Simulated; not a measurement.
# Li(110) (Im-3m bulk, slab 8 Å thick) with one adsorbed B in a 2 × 2 cell: simulated STM, part 3 of 4

Aim: relax Li(110) (Im-3m bulk, slab 8 Å thick) with one adsorbed B in a 2 × 2 cell, then simulate its STM images at several biases, and see how charge moves on adsorption.

DFT PBEsol, scalar-relativistic, plane waves, PAW. Earlier steps stand in the parts before.

## 6. Slab and adsorbate together, for the difference

input.yaml reads:

```yaml
crystal:
  lattice:
    - [6.06217782, 0.0, 0.0]
    - [-2.02072594, 5.71547606, 0.0]
    - [0.0, 0.0, 25.7646214465]
  atoms:
    - { symbol: Li, position: [0.25, 0.25, 0.329909757] }
    - { symbol: Li, position: [0.25, 0.75, 0.329909757] }
    - { symbol: Li, position: [0.75, 0.25, 0.329909757] }
    - { symbol: Li, position: [0.75, 0.75, 0.329909757] }
    - { symbol: Li, position: [0.0, 0.0, 0.425966818] }
    - { symbol: Li, position: [0.0, 0.5, 0.425966818] }
    - { symbol: Li, position: [0.5, 0.0, 0.425966818] }
    - { symbol: Li, position: [0.5, 0.5, 0.425966818] }
    - { symbol: Li, position: [0.2322825189, 0.2029029871, 0.5258333795] }
    - { symbol: Li, position: [0.2639748308, 0.7360251692, 0.5097995753] }
    - { symbol: Li, position: [0.742555557, 0.257444443, 0.5278184626] }
    - { symbol: Li, position: [0.7970970129, 0.7677174811, 0.5258333795] }
    - { symbol: Li, position: [-0.0688892973, 0.0688892973, 0.6203563746] }
    - { symbol: Li, position: [-0.1167468013, 0.5790925255, 0.6235389972] }
    - { symbol: Li, position: [0.4209074745, 0.1167468013, 0.6235389972] }
    - { symbol: Li, position: [0.3600834326, 0.6399165674, 0.6059882418] }
    - { symbol: B, position: [0.1299765792, 0.8700234209, 0.5784674753] }
basis:
  ecutwfc: 420
  fft_grid_basis: typed
kpoints:
  mp_grid: { grid: [5, 5, 1] }
hamiltonian:
  xc: pbesol
scf:
  occupations: { method: gaussian, width: 0.1 }
output:
  forces: true
  eigenvalues: true
  write_density: true
  volumetric_format: npy
  bader: true
efield:
  axis: 3
  dipole_correction: true
  ramp_width: 0.04
checkpoint:
  read: start.run
  write: ck
  compress: false
  write_wavefunctions: false
  write_every: 100000
```

Started as:

```sh
> dft run input.yaml --threads 2 --pin off --max-ram 4423MiB --backend cpu --events-out ev --progress --plain --runs-dir out
```

Output:

```text
Warning: checkpoint.read: spin treatment differs: saved collinear, current unpolarized; the saved charge density seeds this run and the saved magnetisation is not carried: this deck is unpolarised; the saved density holds an absolute magnetisation of 1.9e-4 μB; saved orbitals and DFT+U occupations are not carried; the saved PAW projector densities are carried summed over spin
Warning: RAYON_NUM_THREADS=2 ignored (pool sized by the plan → 2); use --threads N
Engine: dft, x86_64-unknown-linux-gnu
Pseudopotentials: kind: paw
Pseudopotential: Li, paw, valence charge 3, recommended cutoff 420 eV (normal), Li.paw
Pseudopotential: B, paw, valence charge 3, recommended cutoff 420 eV (normal), B.paw
Functional definition: PBEsol
  exchange = pbesol_x
  correlation = pbesol_c
Crystal: 17 atoms, lattice volume = 892.699 Å³
Basis set: ecut = 420 eV, 17449 PW (Γ), exchange–correlation on 90×90×360 points (8 copies of the dense FFT grid, shifted against one another)
Bands: 43, of which v1, the nominal top of the filled ones, is band 26 counted from 1 (25 counted from 0)
Symmetry: 2 space group operations
Space group: Cm (ITA 8), of the structure as read, at distance tolerance 9.6e-5 Å
k-points: 9 of 25 (time reversal used)
Non-local potential: Li, projectors of the file, l = 0: 3, l = 1: 2, l = 2: 1
Non-local potential: B, projectors of the file, l = 0: 2, l = 1: 2, l = 2: 1
PAW form: soft (Blöchl's): semilocal exchange-correlation on the pseudo side does not see the compensation charge
PAW frozen core: B, regenerated for the run's functional, and the local potential with it (the file was generated under x = pbe(κ = 0.804, μ = 0.2195149727645171), c = pbe(β = 0.06672455060314922))
PAW one-centre angular grid: Li, 110 points (default); XC on 64 Gauss nodes
PAW one-centre angular grid: B, 110 points (default); XC on 64 Gauss nodes
Initial density: read from a saved state, or passed on in memory by an earlier SCF of this step, an earlier step, the calling program or the single point that the run made first
Initial wavefunctions: pseudopotential atomic-orbital guess
Functional: x = pbesol(κ = 0.804, μ = 0.12345679012345678), c = pbesol(β = 0.046)
iter 1 solved again at ethr=6.49e-5 eV; its pass at ethr=3.10e-3 eV (dr2=3.31e-2 eV) is discarded
SCF iter   1: F=—  HF=-3396.704828 eV  |F-HF|=—  |Δ(HF+E_count)|=         —  Δρ=2.65e-6  dr2=1.16e-7  ethr=6.49e-5  p=0.018 e·Å  D=3.56e-3 V/Å  ΔV_dip=-0.09 eV  dr2_dipole=5.75e-10  V_vac-E_F(+/−)=3.15/3.24 eV  ⟨swp⟩=2.8  Hψ=2972  notcnv=0  defer=1
efield: sawtooth ramp at fractional position 0.9800 (handed on by an earlier solve), width 0.0400; the density the first Hamiltonian is built on has a dipole p = 0.018 e·Å; the dipole correction subtracts the counter field D = 3.56e-3 V/Å, which shifts the + side's vacuum level by -0.09 eV against the − side's; the planar-averaged density in the ramp window peaks in size at 7.7e-7 e/Å³
eigensolver tolerance schedule: the retry pair's looser diagonalisation over-reported the residual by 285530.17 of it (diagonalisation noise at an unbounded share of the residual, at the tolerance the schedule requests for it); recorded, not acted on — ethr = c·dr2/N_el stays at c = 1.0e-1
preconditioner: auto → LDOS  [metal: Δε(μ)=0.053 eV  Ē_g=3.851 eV  σ=0.100 eV  W_gap=0.29  n_scr=74 (ndim 8)  ℏωp=5.4 eV  f_vac=0.519  D(μ)=7.30/eV (n_scr^D=28)  β→1.0]
SCF iter   2: F=—  HF=-3396.704863 eV  |F-HF|=—  |Δ(HF+E_count)|=   3.49e-5  Δρ=2.92e-6  dr2=1.52e-7  ethr=2.27e-10  p=0.018 e·Å  D=3.56e-3 V/Å  ΔV_dip=-0.09 eV  dr2_dipole=8.99e-12  V_vac-E_F(+/−)=3.15/3.24 eV  ⟨swp⟩=5.4  Hψ=1086  notcnv=0
SCF iter   3: F=-3396.704863 eV  HF=-3396.704863 eV  |F-HF|=9.63e-9  |Δ(HF+E_count)|=   1.00e-8  Δρ=1.30e-6  dr2=2.54e-8  ethr=1.96e-10  p=0.018 e·Å  D=3.56e-3 V/Å  ΔV_dip=-0.09 eV  dr2_dipole=1.92e-10  V_vac-E_F(+/−)=3.15/3.24 eV  ⟨swp⟩=14.8  Hψ=1999  notcnv=0
SCF 1 converged in 3 iterations: F = -3396.704863 eV  dr2 = 2.54e-8
SCF converged after 3 iterations
Free energy (F): -3396.704863 eV
Harris-Foulkes:  -3396.704863 eV  (|F-HF|=9.63e-9)
Internal energy: -3396.668345 eV  (E = F + TS)
E sigma→0 (E₀):  -3396.686604 eV
Entropy (-TS):   -0.036519 eV (-2.148 meV/atom)
Fermi energy:    -1.457379 eV
Dipole field:    D = 0.003570 V/Å  (p = 0.017614 e·Å, saw-weighted, corrected)
Work function:   Φ+ = 3.1450 eV   Φ− = 3.2370 eV
Levels:          The Fermi level and band energies are counted from a zero that moves with the ramp; work functions are not
--- Per-component energies (eV) ---
  E_band       = -1582.375477
  E_kinetic    = 377.053640
  E_local      = -13603.568131  (includes V_loc(G=0)·N_el)
  E_nonlocal   = -518.076244
  E_hartree    = 6293.417788
  E_xc         = -185.182155
  E_vxc        = -236.436233  (∫ρ·V_xc dr)
  E_paw        = -388.654236  (= ΣΔE_a)
  E_vpaw       = -188.280218  (= ΣTr[D̂ρ^β])
  E_aug_tail   = 0.000211  (compensation charges beyond the density's cutoff)
  E_efield     = 0.000031  (sawtooth field / dipole correction)
  E_vefield    = 0.092599  (∫n·V_field dr)
  E_ewald      = 4628.326040
  E_core_change = 0.014711  (= ΣΔE_core)
  E_smearing   = -0.036519  (= −TS)
  E_closure    = 0.000000  (closes the sum)
  Σ components = -3396.704863   (vs F -3396.704863, Δ=0.00e0)
--- Forces (eV/Å), atoms counted from 1 ---
  atom   1  Li    -0.00848102     0.00129105     0.09741223
  atom   2  Li     0.00762563    -0.00539214     0.16272860
  atom   3  Li     0.00713882    -0.00504791     0.07875183
  atom   4  Li    -0.00404422     0.00756563     0.09741223
  atom   5  Li    -0.02828232     0.01999862    -0.06924538
  atom   6  Li    -0.05451753    -0.09730369    -0.17250173
  atom   7  Li     0.07356629     0.08383418    -0.17250173
  atom   8  Li     0.01411978    -0.00998419    -0.01075834
  atom   9  Li    -0.00537237     0.00296494     0.00150235
  atom  10  Li    -0.00660034     0.00466715     0.02223389
  atom  11  Li    -0.00408949     0.00289171    -0.00553113
  atom  12  Li    -0.00458616     0.00407680     0.00150235
  atom  13  Li     0.00713099    -0.00504237     0.00183648
  atom  14  Li    -0.00165650     0.00896257    -0.00807564
  atom  15  Li    -0.00900216    -0.00142576    -0.00807564
  atom  16  Li     0.00774240    -0.00547470    -0.00558192
  atom  17  B      0.00929099    -0.00656972    -0.01111708
  max |Σ_I F_I| component: 1.72e-5 eV/Å
--- Band table (eV; the first three rows and the last of 9) ---
  k-point 0: bands = ["-48.0094", "-48.0004", "-47.9992", "-47.9777", "-47.8308", "-47.6092", "-47.5718", "-47.5356", "-47.5337", "-47.5167", "-47.4239", "-47.3673", "-47.3661", "-47.0790", "-47.0753", "-46.9180", "-7.2263", "-4.6217", "-3.5395", "-2.9623", "-2.3556", "-2.2352", "-2.1726", "-1.4813", "-1.4282", "-1.3608", "-1.2750", "-1.2735", "-1.1799", "-1.1001", "-0.9160", "-0.2631", "0.3638", "0.5028", "1.1925", "1.3829", "1.5155", "1.6359", "1.6459", "1.8017", "1.8452", "2.3905", "2.4451"]
  k-point 1: bands = ["-48.0089", "-48.0006", "-47.9993", "-47.9779", "-47.8308", "-47.6092", "-47.5717", "-47.5354", "-47.5338", "-47.5169", "-47.4238", "-47.3675", "-47.3660", "-47.0790", "-47.0754", "-46.9180", "-7.2009", "-4.4924", "-3.5401", "-3.1132", "-2.4642", "-2.3427", "-2.2176", "-1.9833", "-1.5922", "-1.3794", "-1.3076", "-1.0720", "-0.9920", "-0.9055", "-0.6563", "-0.2201", "0.3346", "0.6498", "1.1462", "1.3979", "1.6129", "1.6435", "1.7412", "1.8184", "1.9453", "2.1781", "2.2851"]
  k-point 2: bands = ["-48.0080", "-48.0013", "-47.9993", "-47.9782", "-47.8308", "-47.6091", "-47.5715", "-47.5351", "-47.5340", "-47.5172", "-47.4237", "-47.3677", "-47.3659", "-47.0789", "-47.0754", "-46.9180", "-7.1577", "-4.1385", "-3.7305", "-3.3105", "-2.8638", "-2.4094", "-2.2241", "-2.1546", "-1.5813", "-1.4913", "-1.3362", "-1.1770", "-0.8227", "-0.5288", "-0.3095", "-0.1834", "0.1303", "0.4467", "0.8456", "1.2523", "1.5034", "1.8115", "2.0261", "2.0985", "2.1886", "2.3182", "2.4902"]
  k-point 8: bands = ["-48.0066", "-48.0012", "-48.0004", "-47.9786", "-47.8307", "-47.6091", "-47.5712", "-47.5351", "-47.5337", "-47.5178", "-47.4236", "-47.3677", "-47.3661", "-47.0789", "-47.0753", "-46.9181", "-7.1213", "-3.9614", "-3.5321", "-2.9827", "-2.9494", "-2.6704", "-2.4852", "-2.1367", "-2.0615", "-1.9190", "-1.3458", "-1.1318", "-0.9438", "-0.5689", "-0.5247", "0.0708", "0.2482", "0.3526", "0.8084", "1.0006", "1.4811", "1.8127", "1.9287", "1.9384", "2.2898", "2.3884", "2.5135"]
--- Bader charges: 17 sites ---
  site symbol  charge [e]  shift [e] shared [e]
     0     Li      0.7633     0.0020    -0.0324
     1     Li      0.7636     0.0018    -0.0018
     2     Li      0.7634     0.0020    -0.0381
     3     Li      0.7633     0.0020    -0.0324
     4     Li      0.7952     0.0005     0.0904
     5     Li      0.7879     0.0008     0.0267
     6     Li      0.7879     0.0008     0.0267
     7     Li      0.7946     0.0007     0.0313
     8     Li      0.8094     0.0002     0.5974
     9     Li      0.7907     0.0001     0.2607
    10     Li      0.8044     0.0002     0.5348
    11     Li      0.8094     0.0002     0.5975
    12     Li      0.7825     0.0004     0.4623
    13     Li      0.7762     0.0001     0.4953
    14     Li      0.7763     0.0001     0.4953
    15     Li      0.7941     0.0003     0.7315
    16      B     -4.2452     0.0023    -4.2452
  maxima off the nuclei: 6, with 8.3170 electrons
  on the straight line to a nucleus their density falls by 3.2e-2 to 5.9e-2 of itself; PAW files or a low cutoff
  can make one that falls by little (a run on other files and one at a higher cutoff tell): if they did, read the shared
  charge, to which what the maxima have on the atom's side is counted
  estimated error of the sums over rays = 5.6e-4 e
```

Run time: 2.5 min. Hardware: 2 threads of AMD EPYC 9R45 (Zen 5), shared host; peak memory 1 GiB.

Read from this run: work function 3.14 eV (top face), 3.24 eV (bottom face); dipole along +c 0.018 e·Å per cell.

## 7. The slab alone, at its places under the adsorbate

input.yaml: that of step 6 with these lines changed.

```diff
@@ -22,3 +22,2 @@
     - { symbol: Li, position: [0.3600834326, 0.6399165674, 0.6059882418] }
-    - { symbol: B, position: [0.1299765792, 0.8700234209, 0.5784674753] }
 basis:
@@ -37,3 +36,2 @@
   volumetric_format: npy
-  bader: true
 efield:
@@ -42,7 +40 @@
   ramp_width: 0.04
-checkpoint:
-  read: start.run
-  write: ck
-  compress: false
-  write_wavefunctions: false
-  write_every: 100000
```

Started as:

```sh
> dft run input.yaml --threads 2 --pin off --max-ram 4423MiB --backend cpu --events-out ev --progress --plain --runs-dir out
```

Output:

```text
Warning: RAYON_NUM_THREADS=2 ignored (pool sized by the plan → 2); use --threads N
Engine: dft, x86_64-unknown-linux-gnu
Pseudopotentials: kind: paw
Pseudopotential: Li, paw, valence charge 3, recommended cutoff 420 eV (normal), Li.paw
Functional definition: PBEsol
  exchange = pbesol_x
  correlation = pbesol_c
Crystal: 16 atoms, lattice volume = 892.699 Å³
Basis set: ecut = 420 eV, 17449 PW (Γ), exchange–correlation on 90×90×360 points (8 copies of the dense FFT grid, shifted against one another)
Bands: 40, of which v1, the nominal top of the filled ones, is band 24 counted from 1 (23 counted from 0)
Symmetry: 2 space group operations
Space group: Cm (ITA 8), of the structure as read, at distance tolerance 9.6e-5 Å
k-points: 9 of 25 (time reversal used)
Non-local potential: Li, projectors of the file, l = 0: 3, l = 1: 2, l = 2: 1
PAW form: soft (Blöchl's): semilocal exchange-correlation on the pseudo side does not see the compensation charge
PAW one-centre angular grid: Li, 110 points (default); XC on 64 Gauss nodes
Initial density: superposition of atomic densities (neutral atoms: chi_scale 0, normalization atom), corrected by the library's trained network
Initial wavefunctions: pseudopotential atomic-orbital guess
Functional: x = pbesol(κ = 0.804, μ = 0.12345679012345678), c = pbesol(β = 0.046)
SCF iter   1: F=—  HF=-3245.417252 eV  |F-HF|=—  |Δ(HF+E_count)|=         —  Δρ=1.22e-3  dr2=1.86e-1  ethr=1.77e-3  p=0.004 e·Å  D=7.96e-4 V/Å  ΔV_dip=-0.02 eV  dr2_dipole=7.02e-2  V_vac-E_F(+/−)=3.16/3.18 eV  ⟨swp⟩=14.8  Hψ=2516  notcnv=0  defer=2
efield: sawtooth ramp at fractional position 0.9567 (placed from the atoms, in the widest stretch of the axis that holds none; the zero of the levels goes with the place), width 0.0400; the density the first Hamiltonian is built on has a dipole p = 0.004 e·Å; the dipole correction subtracts the counter field D = 7.96e-4 V/Å, which shifts the + side's vacuum level by -0.02 eV against the − side's; the planar-averaged density in the ramp window peaks in size at 6.4e-6 e/Å³
preconditioner: auto → LDOS  [metal: Δε(μ)=0.040 eV  Ē_g=3.273 eV  σ=0.100 eV  W_gap=0.22  n_scr=74 (ndim 8)  ℏωp=5.0 eV  f_vac=0.514  D(μ)=7.84/eV (n_scr^D=30)  β→1.0]
SCF iter   2: F=—  HF=-3245.404038 eV  |F-HF|=—  |Δ(HF+E_count)|=   1.32e-2  Δρ=3.55e-4  dr2=1.24e-2  ethr=3.88e-4  p=-0.003 e·Å  D=-6.70e-4 V/Å  ΔV_dip=0.02 eV  dr2_dipole=5.92e-3  V_vac-E_F(+/−)=3.26/3.24 eV  ⟨swp⟩=1.0  Hψ=432  notcnv=0  defer=38
SCF iter   3: F=—  HF=-3245.403292 eV  |F-HF|=—  |Δ(HF+E_count)|=   7.46e-4  Δρ=8.28e-5  dr2=4.99e-4  ethr=2.58e-5  p=0.003 e·Å  D=7.07e-4 V/Å  ΔV_dip=-0.02 eV  dr2_dipole=5.72e-5  V_vac-E_F(+/−)=3.24/3.26 eV  ⟨swp⟩=1.4  Hψ=295  notcnv=0  defer=38
SCF iter   4: F=—  HF=-3245.403300 eV  |F-HF|=—  |Δ(HF+E_count)|=   7.91e-6  Δρ=1.85e-5  dr2=1.32e-5  ethr=1.04e-6  p=0.007 e·Å  D=1.33e-3 V/Å  ΔV_dip=-0.03 eV  dr2_dipole=3.60e-6  V_vac-E_F(+/−)=3.24/3.28 eV  ⟨swp⟩=2.0  Hψ=335  notcnv=0  defer=38
SCF iter   5: F=—  HF=-3245.403299 eV  |F-HF|=—  |Δ(HF+E_count)|=   1.09e-6  Δρ=5.21e-6  dr2=1.51e-6  ethr=2.76e-8  p=0.008 e·Å  D=1.55e-3 V/Å  ΔV_dip=-0.04 eV  dr2_dipole=4.39e-8  V_vac-E_F(+/−)=3.24/3.28 eV  ⟨swp⟩=2.1  Hψ=372  notcnv=0  defer=38
SCF iter   6: F=-3245.403299 eV  HF=-3245.403299 eV  |F-HF|=2.54e-8  |Δ(HF+E_count)|=   2.43e-7  Δρ=1.12e-6  dr2=4.04e-8  ethr=2.08e-10  p=0.008 e·Å  D=1.63e-3 V/Å  ΔV_dip=-0.04 eV  dr2_dipole=7.06e-9  V_vac-E_F(+/−)=3.24/3.28 eV  ⟨swp⟩=16.3  Hψ=1982  notcnv=0
SCF 1 converged in 6 iterations: F = -3245.403299 eV  dr2 = 4.04e-8
SCF converged after 6 iterations
Free energy (F): -3245.403299 eV
Harris-Foulkes:  -3245.403299 eV  (|F-HF|=2.54e-8)
Internal energy: -3245.363815 eV  (E = F + TS)
E sigma→0 (E₀):  -3245.383557 eV
Entropy (-TS):   -0.039484 eV (-2.468 meV/atom)
Fermi energy:    -1.556274 eV
Dipole field:    D = 0.001679 V/Å  (p = 0.008282 e·Å, saw-weighted, corrected)
Work function:   Φ+ = 3.2411 eV   Φ− = 3.2843 eV
Levels:          The Fermi level and band energies are counted from a zero that moves with the ramp; work functions are not
--- Per-component energies (eV) ---
  E_band       = -1577.724952
  E_kinetic    = 333.188602
  E_local      = -12174.974063  (includes V_loc(G=0)·N_el)
  E_nonlocal   = -531.626892
  E_hartree    = 5590.351720
  E_xc         = -154.076463
  E_vxc        = -199.395486  (∫ρ·V_xc dr)
  E_paw        = -313.287820  (= ΣΔE_a)
  E_vpaw       = -185.636165  (= ΣTr[D̂ρ^β])
  E_aug_tail   = 0.000213  (compensation charges beyond the density's cutoff)
  E_efield     = 0.000007  (sawtooth field / dipole correction)
  E_vefield    = 0.005383  (∫n·V_field dr)
  E_ewald      = 4005.060880
  E_smearing   = -0.039484  (= −TS)
  E_closure    = -0.000000  (closes the sum)
  Σ components = -3245.403299   (vs F -3245.403299, Δ=0.00e0)
--- Forces (eV/Å), atoms counted from 1 ---
  atom   1  Li     0.00198448     0.00471091     0.09051992
  atom   2  Li    -0.00815354     0.00576542     0.13039131
  atom   3  Li     0.00910862    -0.00644077     0.08748451
  atom   4  Li    -0.00378000    -0.00344129     0.09051992
  atom   5  Li    -0.00382180     0.00270242    -0.06564469
  atom   6  Li    -0.06783109    -0.07859661    -0.12383842
  atom   7  Li     0.05149123     0.09015064    -0.12383842
  atom   8  Li     0.02435240    -0.01721975     0.03944534
  atom   9  Li    -0.00243169     0.22929858    -0.07102362
  atom  10  Li     0.02434750    -0.01721628     0.15165631
  atom  11  Li     0.02564398    -0.01813303    -0.06154962
  atom  12  Li    -0.21699534    -0.07414024    -0.07102362
  atom  13  Li    -0.17366173     0.12279738    -0.03000149
  atom  14  Li    -0.08110593    -0.12712141    -0.04456367
  atom  15  Li     0.09281591     0.11884121    -0.04456367
  atom  16  Li     0.32803415    -0.23195517     0.04601292
  max |Σ_I F_I| component: 1.70e-5 eV/Å
--- Band table (eV; the first three rows and the last of 9) ---
  k-point 0: bands = ["-48.1866", "-48.1843", "-48.0842", "-48.0786", "-48.0726", "-48.0693", "-48.0582", "-48.0348", "-47.6737", "-47.6622", "-47.6546", "-47.6306", "-47.6278", "-47.6277", "-47.6258", "-47.6173", "-4.8900", "-4.3140", "-3.2706", "-2.0111", "-1.7462", "-1.6785", "-1.5342", "-1.4859", "-1.3346", "-1.3243", "-1.3039", "-1.0419", "-0.8746", "-0.7873", "-0.0524", "0.0675", "1.0827", "1.1488", "1.3005", "1.4052", "1.5556", "1.5913", "1.6423", "1.7552"]
  k-point 1: bands = ["-48.1864", "-48.1845", "-48.0835", "-48.0788", "-48.0726", "-48.0698", "-48.0582", "-48.0349", "-47.6736", "-47.6621", "-47.6545", "-47.6309", "-47.6277", "-47.6275", "-47.6258", "-47.6177", "-4.7509", "-4.1743", "-3.1279", "-2.6892", "-2.1806", "-1.8562", "-1.8312", "-1.4767", "-1.2690", "-1.2166", "-1.1292", "-1.0034", "-0.7164", "-0.4476", "-0.3501", "0.2671", "1.1955", "1.2403", "1.4158", "1.5353", "1.5733", "1.6020", "1.7418", "1.8385"]
  k-point 2: bands = ["-48.1860", "-48.1848", "-48.0817", "-48.0798", "-48.0723", "-48.0708", "-48.0583", "-48.0349", "-47.6733", "-47.6620", "-47.6543", "-47.6313", "-47.6276", "-47.6273", "-47.6256", "-47.6183", "-4.3345", "-3.7614", "-3.6357", "-3.0726", "-2.7035", "-2.0283", "-1.8492", "-1.5808", "-1.4034", "-1.3148", "-0.9646", "-0.7284", "-0.5749", "-0.4995", "-0.1003", "0.1063", "0.3040", "0.9702", "1.5404", "1.7688", "1.8748", "2.0111", "2.0605", "2.1243"]
  k-point 8: bands = ["-48.1864", "-48.1843", "-48.0805", "-48.0786", "-48.0734", "-48.0722", "-48.0584", "-48.0349", "-47.6731", "-47.6617", "-47.6541", "-47.6315", "-47.6278", "-47.6264", "-47.6257", "-47.6196", "-4.1465", "-3.5636", "-3.2215", "-2.6376", "-2.5192", "-2.5072", "-2.4600", "-1.9551", "-1.9440", "-1.5569", "-1.1735", "-0.9403", "-0.9348", "-0.3714", "-0.1539", "0.1991", "0.3533", "0.8198", "1.6488", "1.6610", "1.7720", "1.8025", "2.1158", "2.3343"]
```

Wall time 4.9 s (2 threads of AMD EPYC 9R45 (Zen 5), shared host); peak memory 0.9 GiB.

This gives work function 3.24 eV (top face), 3.28 eV (bottom face); dipole along +c 0.008 e·Å per cell.

## 8. The adsorbate layer alone

input.yaml reads:

```yaml
crystal:
  lattice:
    - [6.06217782, 0.0, 0.0]
    - [-2.02072594, 5.71547606, 0.0]
    - [0.0, 0.0, 25.7646214465]
  atoms:
    - { symbol: B, position: [0.1299765792, 0.8700234209, 0.5784674753], spin: 1.0 }
basis:
  ecutwfc: 420
  fft_grid_basis: typed
kpoints:
  mp_grid: { grid: [5, 5, 1] }
hamiltonian:
  xc: pbesol
scf:
  occupations: { method: gaussian, width: 0.1 }
output:
  forces: true
  eigenvalues: true
  populations: true
  write_density: true
  volumetric_format: npy
efield:
  axis: 3
  dipole_correction: true
  ramp_width: 0.04
magnetization:
  spin_polarized: true
```

Started as:

```sh
> dft run input.yaml --threads 2 --pin off --max-ram 4423MiB --backend cpu --events-out ev --progress --plain --runs-dir out
```

Output, shortened:

```text
Warning: RAYON_NUM_THREADS=2 ignored (pool sized by the plan → 2); use --threads N
[...]
Pseudopotentials: kind: paw
Pseudopotential: B, paw, valence charge 3, recommended cutoff 420 eV (normal), B.paw
Functional definition: PBEsol
[...]
Crystal: 1 atoms, lattice volume = 892.699 Å³
Basis set: ecut = 420 eV, 17449 PW (Γ), exchange–correlation on 90×90×360 points (8 copies of the dense FFT grid, shifted against one another)
[...]
Levels:          The Fermi level and band energies are counted from a zero that moves with the ramp; work functions are not
[...]
--- Forces (eV/Å), atoms counted from 1 ---
  atom   1  B      0.00000000     0.00000000     0.00000010
[...]
--- Band table (eV; the first three rows and the last of 18) ---
  k-point 0 ↑: bands = ["-9.4195", "-3.7490", "-3.4701", "-3.3549", "-0.4123", "0.1220"]
[...]
--- Löwdin populations: 1 site ---
  site symbol       q [e]    m [muB]
     0      B      2.9976     1.0007
  spilling = 0.000813 (of n_electrons = 3.000000)
```

It took 8.7 s on 2 threads of AMD EPYC 9R45 (Zen 5), shared host; peak memory 0.89 GiB.

Read from this run: gap on the mesh 0.28 eV (a mesh can miss band crossings, so it may be none).

## 9. Density difference of adsorption

Slab with adsorbate less slab and adsorbate layer alone, all at the adsorbed geometry (valence pseudo-densities).

The interaction energy at fixed geometry is −5.30 eV per adsorbate: a strong chemical bond. The adsorbate kept the symmetry of its starting site, which needn't be the most stable one. The top face's vacuum level stands 3.14 eV above the Fermi level with the adsorbate and 3.24 eV for the slab alone at the same geometry (−0.10 eV).

(Continued in part 4 of 4.)
